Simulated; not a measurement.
# Cs2ScTlBr6: a frozen normal mode

The task, for Cs2ScTlBr6: freeze in mode 27 at growing amplitude.

Method: DFT PBEsol, scalar-relativistic, plane waves, PAW.

3 further runs of the same task are left out: 1 that didn't finish, 2 set aside as unsound or not needed.

### 1 The starting structure

The structure is cubic, space group Fm-3m (No. 225). Conventional cell: a = 11.452 Å, b = 11.452 Å, c = 11.452 Å, α = 90.00°, β = 90.00°, γ = 90.00°. Cs (site symmetry -43m) is surrounded by 12 Br at 4.06 Å. Sc (site symmetry m-3m) is surrounded by 6 Br at 2.62 Å. Around Tl (site symmetry m-3m) lie 6 Br at 3.10 Å. Br (site symmetry 4mm) has 1 Sc at 2.62 Å and 1 Tl at 3.10 Å as nearest neighbours.

As a file:

```
Cs Sc Tl Br
1.0
     0.00000    5.72624    5.72624
     5.72624    0.00000    5.72624
     5.72624    5.72624    0.00000
Cs Sc Tl Br
2 1 1 6
Cartesian
  8.5894 8.5894 8.5894
  2.8631 2.8631 2.8631
  0.0000 0.0000 0.0000
  5.7262 5.7262 5.7262
  2.6234 5.7262 5.7262
  5.7262 5.7262 2.6234
  8.8291 5.7262 5.7262
  5.7262 2.6234 5.7262
  5.7262 8.8291 5.7262
  5.7262 5.7262 8.8291
```

It goes back to an entry of the Materials Project, which need not be the stable form.

It is the result of an earlier relaxation at this level (volume 37.55 Å³/atom; gap on the mesh: 2.82 eV).

### 2 The reference cell

The reference gives a free energy of -41013.4490 eV, pressure 0.00 GPa, largest force 0.002 eV/Å and gap on the mesh 2.82 eV. It was computed beforehand with the settings of the runs below.

### 3 The scan: a frozen normal mode

Mode 27 of the phonon run on this cell, counted from the lowest, is frozen in: each atom moves by x times its row below, so x is the largest displacement.

```
atom      ux      uy      uz
 Cs1   0.000   0.000   0.000
 Cs2   0.000   0.000   0.000
 Sc3   0.000   0.000   0.000
 Tl4   0.000   0.000   0.000
 Br5   1.000   0.000   0.000
 Br6   0.000   0.000   1.000
 Br7  -1.000   0.000   0.000
 Br8   0.000   1.000   0.000
 Br9   0.000  -1.000   0.000
Br10   0.000   0.000  -1.000
```

### 4 Point x = -0.120 Å

Contents of input.yaml:

```yaml
crystal:
  lattice:
    - [0.0, 5.7262418863, 5.7262418863]
    - [5.7262418863, 0.0, 5.7262418863]
    - [5.7262418863, 5.7262418863, 0.0]
  atoms:
    - { symbol: Cs, position: [0.75, 0.75, 0.75] }
    - { symbol: Cs, position: [0.25, 0.25, 0.25] }
    - { symbol: Sc, position: [0.0, 0.0, 0.0] }
    - { symbol: Tl, position: [0.5, 0.5, 0.5] }
    - { symbol: Br, position: [0.7814107912, 0.2185892088, 0.2185892088] }
    - { symbol: Br, position: [0.2185892088, 0.2185892088, 0.7814107912] }
    - { symbol: Br, position: [0.2185892088, 0.7814107912, 0.7814107912] }
    - { symbol: Br, position: [0.2185892088, 0.7814107912, 0.2185892088] }
    - { symbol: Br, position: [0.7814107912, 0.2185892088, 0.7814107912] }
    - { symbol: Br, position: [0.7814107912, 0.7814107912, 0.2185892088] }
basis:
  ecutwfc: 420
kpoints:
  mp_grid: { grid: [4, 4, 4] }
hamiltonian:
  xc: pbesol
scf:
  occupations: { method: gaussian, width: 0.05 }
output:
  forces: true
  stress: true
  eigenvalues: true
```

Started as:

```sh
> dft run input.yaml --threads 2 --pin off --max-ram 5120MiB --backend cpu --events-out ev --progress --plain --runs-dir out
```

Log, cut to the lines that bear on the results:

```text
Warning: RAYON_NUM_THREADS=2 ignored (pool sized by the plan → 2); use --threads N
[...]
Pseudopotentials: kind: paw
Pseudopotential: Cs, paw, valence charge 9, recommended cutoff 420 eV (normal), Cs.paw
Pseudopotential: Sc, paw, valence charge 11, recommended cutoff 420 eV (normal), Sc.paw
Pseudopotential: Tl, paw, valence charge 13, recommended cutoff 420 eV (normal), Tl.paw
Pseudopotential: Br, paw, valence charge 7, recommended cutoff 420 eV (normal), Br.paw
Functional definition: PBEsol
[...]
Crystal: 10 atoms, lattice volume = 375.525 Å³
Basis set: ecut = 420 eV, 7391 PW (Γ), exchange–correlation on 120×120×120 points (8 copies of the dense FFT grid, shifted against one another)
[...]
E sigma→0 (E₀):  -41012.992161 eV
Fermi energy:    4.313885 eV
[...]
--- Forces (eV/Å), atoms counted from 1 ---
  atom   1  Cs     0.00000000    -0.00000000    -0.00000000
  atom   2  Cs     0.00000000     0.00000000     0.00000000
  atom   3  Sc    -0.00000000    -0.00000000    -0.00000000
  atom   4  Tl     0.00000000    -0.00000000     0.00000000
  atom   5  Br     1.34228200    -0.00000000    -0.00000000
  atom   6  Br     0.00000000     0.00000000     1.34228200
  atom   7  Br    -1.34228200     0.00000000    -0.00000000
  atom   8  Br     0.00000000     1.34228200    -0.00000000
[...]
--- Stress (GPa, compression-positive) ---
        1.813971       0.000000      -0.000000
        0.000000       1.813971       0.000000
        0.000000      -0.000000       1.813971
  P = ⅓ Tr σ = 1.8140 GPa (18.140 kbar)
--- Band table (eV; the first three rows and the last of 8) ---
[...]
```

Wall time 6.2 s (2 threads of Arm Neoverse V1, shared host); peak memory 0.76 GiB.

### 5 At x = 0.090 Å

Contents of input.yaml:

```yaml
crystal:
  lattice:
    - [0.0, 5.7262418863, 5.7262418863]
    - [5.7262418863, 0.0, 5.7262418863]
    - [5.7262418863, 5.7262418863, 0.0]
  atoms:
    - { symbol: Cs, position: [0.75, 0.75, 0.75] }
    - { symbol: Cs, position: [0.25, 0.25, 0.25] }
    - { symbol: Sc, position: [0.0, 0.0, 0.0] }
    - { symbol: Tl, position: [0.5, 0.5, 0.5] }
    - { symbol: Br, position: [0.7630741575, 0.2369258425, 0.2369258425] }
    - { symbol: Br, position: [0.2369258425, 0.2369258425, 0.7630741575] }
    - { symbol: Br, position: [0.2369258425, 0.7630741575, 0.7630741575] }
    - { symbol: Br, position: [0.2369258425, 0.7630741575, 0.2369258425] }
    - { symbol: Br, position: [0.7630741575, 0.2369258425, 0.7630741575] }
    - { symbol: Br, position: [0.7630741575, 0.7630741575, 0.2369258425] }
basis:
  ecutwfc: 420
kpoints:
  mp_grid: { grid: [4, 4, 4] }
hamiltonian:
  xc: pbesol
scf:
  occupations: { method: gaussian, width: 0.05 }
output:
  forces: true
  stress: true
  eigenvalues: true
```

Started as:

```sh
> dft run input.yaml --threads 2 --pin off --max-ram 5120MiB --backend cpu --events-out ev --progress --plain --runs-dir out
```

Log, cut to the lines that bear on the results:

```text
[...]
SCF converged after 7 iterations
Free energy (F): -41013.231679 eV
[...]
E sigma→0 (E₀):  -41013.231679 eV
Fermi energy:    4.302034 eV
[...]
--- Forces (eV/Å), atoms counted from 1 ---
  atom   1  Cs     0.00000000    -0.00000000     0.00000000
  atom   2  Cs    -0.00000000    -0.00000000     0.00000000
  atom   3  Sc    -0.00000000     0.00000000     0.00000000
  atom   4  Tl     0.00000000    -0.00000000    -0.00000000
  atom   5  Br    -0.77707491    -0.00000000     0.00000000
  atom   6  Br    -0.00000000    -0.00000000    -0.77707491
  atom   7  Br     0.77707491     0.00000000     0.00000000
  atom   8  Br     0.00000000    -0.77707491     0.00000000
[...]
--- Stress (GPa, compression-positive) ---
       -0.734972       0.000000      -0.000000
        0.000000      -0.734972       0.000000
       -0.000000       0.000000      -0.734972
  P = ⅓ Tr σ = -0.7350 GPa (-7.350 kbar)
--- Band table (eV; the first three rows and the last of 8) ---
[...]
```

Run time: 6.2 s. Hardware: 2 threads of Arm Neoverse V1, shared host; peak memory 0.76 GiB.

### 6 Changed: ecutwfc 250 eV, scf.algorithm direct_min

input.yaml: that of step 5 with these lines changed.

```diff
@@ -17,3 +17,3 @@
 basis:
-  ecutwfc: 420
+  ecutwfc: "250 eV"
 kpoints:
@@ -24,5 +24,6 @@
   occupations: { method: gaussian, width: 0.05 }
+  algorithm: direct_min
 output:
   forces: true
+  eigenvalues: true
   stress: true
-  eigenvalues: true
```

Started as:

```sh
> dft run input.yaml --threads 2 --pin off --max-ram 5120MiB --backend cpu --events-out ev --progress --plain --runs-dir out
```

Log:

```text
Warning: basis.ecutwfc = 250 eV is below the records' recommended 420 eV, and the density's cutoff is lower with it unless basis.ecutrho_ratio is high enough to keep the records' density cutoff: compare with a run at a higher cutoff
Warning: RAYON_NUM_THREADS=2 ignored (pool sized by the plan → 2); use --threads N
Engine: dft, aarch64-unknown-linux-gnu
Pseudopotentials: kind: paw
Pseudopotential: Cs, paw, valence charge 9, recommended cutoff 420 eV (normal), Cs.paw
Pseudopotential: Sc, paw, valence charge 11, recommended cutoff 420 eV (normal), Sc.paw
Pseudopotential: Tl, paw, valence charge 13, recommended cutoff 420 eV (normal), Tl.paw
Pseudopotential: Br, paw, valence charge 7, recommended cutoff 420 eV (normal), Br.paw
Functional definition: PBEsol
  exchange = pbesol_x
  correlation = pbesol_c
Crystal: 10 atoms, lattice volume = 375.525 Å³
Basis set: ecut = 250 eV, 3383 PW (Γ), exchange–correlation on 90×90×90 points (8 copies of the dense FFT grid, shifted against one another)
Bands: 52, of which v1, the nominal top of the filled ones, is band 42 counted from 1 (41 counted from 0)
Symmetry: 48 space group operations
Space group: Fm-3m (ITA 225), of the structure as read, at distance tolerance 7.2e-5 Å
k-points: 8 of 64
Non-local potential: Cs, projectors of the file, l = 0: 3, l = 1: 2, l = 2: 2, l = 3: 2
Non-local potential: Sc, projectors of the file, l = 0: 3, l = 1: 2, l = 2: 3, l = 3: 1
Non-local potential: Tl, projectors of the file, l = 0: 2, l = 1: 2, l = 2: 2, l = 3: 1
Non-local potential: Br, projectors of the file, l = 0: 2, l = 1: 2, l = 2: 2
PAW form: soft (Blöchl's): semilocal exchange-correlation on the pseudo side does not see the compensation charge
PAW frozen core: Cs, regenerated for the run's functional, and the local potential with it (the file was generated under x = pbe(κ = 0.804, μ = 0.2195149727645171), c = pbe(β = 0.06672455060314922))
PAW frozen core: Sc, regenerated for the run's functional, and the local potential with it (the file was generated under x = pbe(κ = 0.804, μ = 0.2195149727645171), c = pbe(β = 0.06672455060314922))
PAW frozen core: Tl, regenerated for the run's functional, and the local potential with it (the file was generated under x = pbe(κ = 0.804, μ = 0.2195149727645171), c = pbe(β = 0.06672455060314922))
PAW frozen core: Br, regenerated for the run's functional, and the local potential with it (the file was generated under x = pbe(κ = 0.804, μ = 0.2195149727645171), c = pbe(β = 0.06672455060314922))
PAW one-centre angular grid: Cs, 194 points (default); XC on 64 Gauss nodes
PAW one-centre angular grid: Sc, 590 points (default); XC on 64 Gauss nodes
PAW one-centre angular grid: Tl, 590 points (default); XC on 64 Gauss nodes
PAW one-centre angular grid: Br, 110 points (default); XC on 64 Gauss nodes
Initial density: superposition of atomic densities (neutral atoms: chi_scale 0, normalization atom), corrected by the library's trained network
Initial wavefunctions: pseudopotential atomic-orbital guess
Functional: x = pbesol(κ = 0.804, μ = 0.12345679012345678), c = pbesol(β = 0.046)
SCF iter   1: F=—  HF=-41011.076799 eV  |F-HF|=—  |Δ(HF+E_count)|=         —  Δρ=6.74e-3  dr2=9.70e-2  ethr=1.77e-3  ⟨swp⟩=11.4  Hψ=1736  notcnv=0
preconditioner: auto → Resta (q_TF=auto, 2.126 Å⁻¹)  ε∞=3.7  [insulator: Δε(μ)=2.384 eV  Ē_g=9.957 eV  σ=0.050 eV  W_gap=1.00  n_scr=58 (ndim 8)  ℏωp=16.3 eV  f_vac=0.034  D(μ)=0.00/eV (n_scr^D=0)  ε∞_Penn≈3.7]
SCF iter   2: F=—  HF=-41011.066008 eV  |F-HF|=—  |Δ(HF+E_count)|=   1.08e-2  Δρ=3.97e-3  dr2=5.77e-2  ethr=1.15e-4  ⟨swp⟩=5.6  Hψ=1255  notcnv=0  defer=7
iter 3 solved again at ethr=1.66e-6 eV; its pass at ethr=6.87e-5 eV (dr2=1.39e-3 eV) is discarded
SCF iter   3: F=—  HF=-41011.039898 eV  |F-HF|=—  |Δ(HF+E_count)|=   2.61e-2  Δρ=3.71e-4  dr2=1.54e-3  ethr=1.66e-6  ⟨swp⟩=3.2  Hψ=1750  notcnv=0  defer=3
SCF iter   4: F=—  HF=-41011.039370 eV  |F-HF|=—  |Δ(HF+E_count)|=   5.28e-4  Δρ=3.95e-5  dr2=1.12e-5  ethr=1.66e-6  ⟨swp⟩=2.2  Hψ=761  notcnv=0  defer=2
SCF iter   5: F=—  HF=-41011.039368 eV  |F-HF|=—  |Δ(HF+E_count)|=   1.76e-6  Δρ=5.88e-6  dr2=1.40e-7  ethr=1.34e-8  ⟨swp⟩=4.1  Hψ=1082  notcnv=0  defer=2
SCF iter   6: F=-41011.039368 eV  HF=-41011.039368 eV  |F-HF|=2.18e-8  |Δ(HF+E_count)|=   5.66e-9  Δρ=2.34e-6  dr2=2.28e-8  ethr=1.66e-10  ⟨swp⟩=4.1  Hψ=1090  notcnv=0  defer=2
SCF 1 converged in 6 iterations: F = -41011.039368 eV  dr2 = 2.28e-8
  Residual-converged pass: ⟨swp⟩=3.0  Hψ=913  notcnv=0  max |occ|·‖R‖ = 6.4e-6 eV (tolerance 6.7e-6 eV)  dr2=2.24e-8  dr2_onsite=3.23e-9  max |Δocc| = 1.8e-236
SCF converged after 6 iterations
Stability not checked: this state was not tested for a lower state beside it, because a direct minimisation reached the state, and no test of it is asked (direct_minimisation; see scf.lower_state_search)
Free energy (F): -41011.039368 eV
Harris-Foulkes:  -41011.039368 eV  (|F-HF|=2.18e-8)
Internal energy: -41011.039368 eV  (E = F + TS)
E sigma→0 (E₀):  -41011.039368 eV
Fermi energy:    4.294752 eV
--- Per-component energies (eV) ---
  E_band       = -517.196536
  E_kinetic    = 1674.446635
  E_local      = -4574.930040  (includes V_loc(G=0)·N_el)
  E_nonlocal   = 885.662214
  E_hartree    = 1571.762730
  E_xc         = -2248.191949
  E_vxc        = -1148.065203  (∫ρ·V_xc dr)
  E_paw        = -34129.643013  (= ΣΔE_a)
  E_vpaw       = -497.839172  (= ΣTr[D̂ρ^β])
  E_aug_tail   = 0.000441  (compensation charges beyond the density's cutoff)
  E_ewald      = -4191.155618
  E_core_change = 1.009232  (= ΣΔE_core)
  E_smearing   = -0.000000  (= −TS)
  E_closure    = -0.000000  (closes the sum)
  Σ components = -41011.039368   (vs F -41011.039368, Δ=0.00e0)
--- Forces (eV/Å), atoms counted from 1 ---
  atom   1  Cs     0.00000000    -0.00000000    -0.00000000
  atom   2  Cs     0.00000000    -0.00000000     0.00000000
  atom   3  Sc     0.00000000    -0.00000000    -0.00000000
  atom   4  Tl     0.00000000    -0.00000000     0.00000000
  atom   5  Br    -0.78354223    -0.00000000    -0.00000000
  atom   6  Br    -0.00000000     0.00000000    -0.78354223
  atom   7  Br     0.78354223     0.00000000     0.00000000
  atom   8  Br     0.00000000    -0.78354223    -0.00000000
  atom   9  Br    -0.00000000     0.78354223     0.00000000
  atom  10  Br    -0.00000000    -0.00000000     0.78354223
  max |Σ_I F_I| component: 5.55e-16 eV/Å
--- Stress (GPa, compression-positive) ---
       -0.699532      -0.000000      -0.000000
        0.000000      -0.699532      -0.000000
       -0.000000       0.000000      -0.699532
  P = ⅓ Tr σ = -0.6995 GPa (-6.995 kbar)
--- Band table (eV; the first three rows and the last of 8) ---
  k-point 0: bands = ["-46.5562", "-25.1507", "-25.1507", "-25.1507", "-17.4441", "-17.4393", "-10.8238", "-10.4757", "-10.4757", "-10.4757", "-10.4587", "-10.4587", "-6.7171", "-6.7171", "-6.6980", "-6.6980", "-6.6980", "-4.2753", "-4.2753", "-4.2753", "-4.2252", "-4.2252", "-4.2252", "-2.4732", "0.0971", "0.0971", "0.0971", "0.6984", "0.6984", "0.6984", "0.9709", "0.9709", "1.6958", "1.6958", "1.6958", "1.9187", "1.9471", "1.9471", "1.9471", "2.2844", "2.2844", "2.2844", "5.4753", "5.4753", "5.4753", "6.9205", "6.9205", "6.9637", "7.3056", "7.3056", "7.3056", "7.9111"]
  k-point 1: bands = ["-46.5562", "-25.1509", "-25.1509", "-25.1506", "-17.4431", "-17.4401", "-10.7925", "-10.5299", "-10.4805", "-10.4805", "-10.4458", "-10.4458", "-6.7181", "-6.7181", "-6.7024", "-6.6977", "-6.6977", "-4.2613", "-4.2613", "-4.2424", "-4.2242", "-4.2242", "-4.2062", "-2.3125", "-0.2619", "0.1731", "0.1731", "0.6644", "0.7508", "0.7508", "0.9217", "0.9217", "1.2770", "1.5668", "1.5668", "1.7633", "1.9686", "1.9686", "2.1358", "2.1358", "2.2006", "2.7232", "5.4654", "5.5196", "5.5196", "6.4356", "6.4356", "7.1729", "7.6369", "8.1487", "8.1487", "8.2621"]
  k-point 2: bands = ["-46.5562", "-25.1504", "-25.1504", "-25.1446", "-17.4415", "-17.4415", "-10.7239", "-10.6032", "-10.4758", "-10.4758", "-10.4429", "-10.4429", "-6.7200", "-6.7200", "-6.6951", "-6.6951", "-6.6901", "-4.2377", "-4.2377", "-4.2327", "-4.2327", "-4.1990", "-4.1958", "-2.1032", "-0.6298", "0.2690", "0.2690", "0.6754", "0.8185", "0.8185", "0.8549", "0.8549", "0.9419", "1.4220", "1.4220", "1.8762", "1.9800", "1.9800", "2.0042", "2.0042", "2.0713", "3.1406", "5.4510", "5.5518", "5.5518", "6.2269", "6.2269", "7.2850", "8.2991", "8.4520", "8.7478", "8.7478"]
  k-point 7: bands = ["-46.5562", "-25.1515", "-25.1515", "-25.1508", "-17.4415", "-17.4415", "-10.7273", "-10.5926", "-10.4851", "-10.4851", "-10.4668", "-10.4409", "-6.7389", "-6.7171", "-6.7003", "-6.7003", "-6.6946", "-4.2231", "-4.2216", "-4.2216", "-4.2190", "-4.2002", "-4.1973", "-2.0988", "-0.3373", "0.3184", "0.3184", "0.5963", "0.6398", "0.6398", "0.8255", "0.9848", "1.3763", "1.3763", "1.5845", "1.6048", "1.6048", "1.6442", "1.7488", "2.0543", "2.0543", "2.8262", "5.5570", "5.5570", "5.6874", "6.3206", "7.1715", "8.3831", "8.3831", "8.4838", "9.0895", "9.0895"]
```

Run time: 11 s. Hardware: 2 threads of Arm Neoverse V1, shared host; peak memory 0.6 GiB.

| run | ending | energy change | pressure (GPa) | gap (eV) | force (eV/Å) | cycles | time |
| --- | --- | --- | --- | --- | --- | --- | --- |
| step 5 | converged | 0 | -0.7 | 2.29 | 0.78 | 7 | 6.2 s |
| variant | converged | +219.2 meV/atom | -0.7 | 2.31 | 0.78 | 6 | 11 s |

Changing the cutoff and solver moves the energy by +219.2 meV/atom. The lower cutoff gives the higher energy: the smaller basis describes the state less well. The log warns that the cutoff is under what these potentials recommend, so the shift is basis error. Cost: 6 SCF cycles against 7, 11 s against 6.2 s. These settings are too coarse to quote as the system's properties.

### 7 x = -0.060 Å

Contents of input.yaml:

```yaml
crystal:
  lattice:
    - [0.0, 5.7262418863, 5.7262418863]
    - [5.7262418863, 0.0, 5.7262418863]
    - [5.7262418863, 5.7262418863, 0.0]
  atoms:
    - { symbol: Cs, position: [0.75, 0.75, 0.75] }
    - { symbol: Cs, position: [0.25, 0.25, 0.25] }
    - { symbol: Sc, position: [0.0, 0.0, 0.0] }
    - { symbol: Tl, position: [0.5, 0.5, 0.5] }
    - { symbol: Br, position: [0.776171753, 0.223828247, 0.223828247] }
    - { symbol: Br, position: [0.223828247, 0.223828247, 0.776171753] }
    - { symbol: Br, position: [0.223828247, 0.776171753, 0.776171753] }
    - { symbol: Br, position: [0.223828247, 0.776171753, 0.223828247] }
    - { symbol: Br, position: [0.776171753, 0.223828247, 0.776171753] }
    - { symbol: Br, position: [0.776171753, 0.776171753, 0.223828247] }
basis:
  ecutwfc: 420
kpoints:
  mp_grid: { grid: [4, 4, 4] }
hamiltonian:
  xc: pbesol
scf:
  occupations: { method: gaussian, width: 0.05 }
output:
  forces: true
  stress: true
  eigenvalues: true
  write_density: true
  write_potential: true
  elf: true
  volumetric_format: npy
```

Started as:

```sh
> dft run input.yaml --threads 2 --pin off --max-ram 5120MiB --backend cpu --events-out ev --progress --plain --runs-dir out
```

Log, cut to the lines that bear on the results:

```text
Warning: RAYON_NUM_THREADS=2 ignored (pool sized by the plan → 2); use --threads N
[...]
Pseudopotentials: kind: paw
Pseudopotential: Cs, paw, valence charge 9, recommended cutoff 420 eV (normal), Cs.paw
Pseudopotential: Sc, paw, valence charge 11, recommended cutoff 420 eV (normal), Sc.paw
Pseudopotential: Tl, paw, valence charge 13, recommended cutoff 420 eV (normal), Tl.paw
[...]
  atom   5  Br     0.61656973    -0.00000000     0.00000000
  atom   6  Br    -0.00000000     0.00000000     0.61656973
  atom   7  Br    -0.61656973     0.00000000    -0.00000000
  atom   8  Br     0.00000000     0.61656973    -0.00000000
[...]
--- Stress (GPa, compression-positive) ---
        0.777341       0.000000      -0.000000
       -0.000000       0.777341      -0.000000
       -0.000000       0.000000       0.777341
  P = ⅓ Tr σ = 0.7773 GPa (7.773 kbar)
--- Band table (eV; the first three rows and the last of 8) ---
[...]
```

It took 8.4 s on 2 threads of Arm Neoverse V1, shared host; peak memory 0.75 GiB.

The maps below are laid out on this run's own conventional cell (a, b, c = 11.452, 11.452, 11.452 Å).

Density in a lattice plane of the grid's cell (edges 11.45 and 11.45 Å, at 0.000 of the third edge), which holds Sc and Tl and Br.

Ten even steps from '0' (0.00 e/Å³) to '9' (8.35 e/Å³):
```
410011100002320000111001
000000000000000000000000
100000000000000000000000
010000000000000000000001
010000000001010000000001
000000000001010000000000
000000000000100000000000
000000000000000000000000
320000111001410011100002
951001001005850010010015
320000111001410011100002
000000000000000000000000
000000000000100000000000
000000000001010000000000
010000000001010000000001
010000000000000000000001
100000000000000000000000
000000000000000000000000
410011100002320000111001
850010010015951001001005
```
Columns run along the first of these edges and rows up along the second, over one cell in 24 and 20 even steps from the bottom left corner. Atoms in the plane (fractional): Sc at (0.00, 0.00), Sc at (0.50, 0.50), Tl at (0.00, 0.50), Tl at (0.50, 0.00), Br at (0.22, 0.00), Br at (0.72, 0.50), Br at (0.00, 0.22), Br at (0.50, 0.72), Br at (0.28, 0.50), Br at (0.78, 0.00), Br at (0.00, 0.78), Br at (0.50, 0.28).

ELF in the same plane.

Ten even steps from ' ' (0.00) to '@' (0.88):
```
%%##..##@@##%%@@++..====::====..++@@%%##@@##..**
::::..::##@@@@%%::  ::------::  ::%%@@@@##::..::
@@@@##..  --==::    ..::--::..    ::==--  ..##@@
  ++@@**          ==%%@@@@@@%%==          **@@++
  **@@##::      ::##@@**  **@@##::      ::##@@**
@@@@%%==          **@@++  ++@@**          ==%%@@
--::..    ::==--  ..##@@@@@@##..  --==::    ..::
----::  ::%%@@@@##::..::::::..::##@@@@%%::  ::--
::====..++@@%%##@@##..##%%**..##@@##%%@@++..====
....==..**@@    %%%%--##  ##--%%%%    @@**..==..
::====..++@@%%##@@##..**%%##..##@@##%%@@++..====
----::  ::%%@@@@##::..::::::..::##@@@@%%::  ::--
--::..    ::==--  ..##@@@@@@##..  --==::    ..::
@@@@%%==          **@@++  ++@@**          ==%%@@
  **@@##::      ::##@@**  **@@##::      ::##@@**
  ++@@**          ==%%@@@@@@%%==          **@@++
@@@@##..  --==::    ..::--::..    ::==--  ..##@@
::::..::##@@@@%%::  ::------::  ::%%@@@@##::..::
%%**..##@@##%%@@++..====::====..++@@%%##@@##..##
  ##--%%%%    @@**..==......==..**@@    %%%%--##
```
Columns run along the first of these edges and rows up along the second, over one cell in 24 and 20 even steps from the bottom left corner. Atoms in the plane (fractional): Sc at (0.00, 0.00), Sc at (0.50, 0.50), Tl at (0.00, 0.50), Tl at (0.50, 0.00), Br at (0.22, 0.00), Br at (0.72, 0.50), Br at (0.00, 0.22), Br at (0.50, 0.72), Br at (0.28, 0.50), Br at (0.78, 0.00), Br at (0.00, 0.78), Br at (0.50, 0.28).

Both are smooth fields of the valence electrons: close to the nuclei they are not physical.

Maxima of ELF outside the ion cores: 0.90 in the shell around Br, 0.8 Å from Br.

(Part 1 of 3 ends here.)
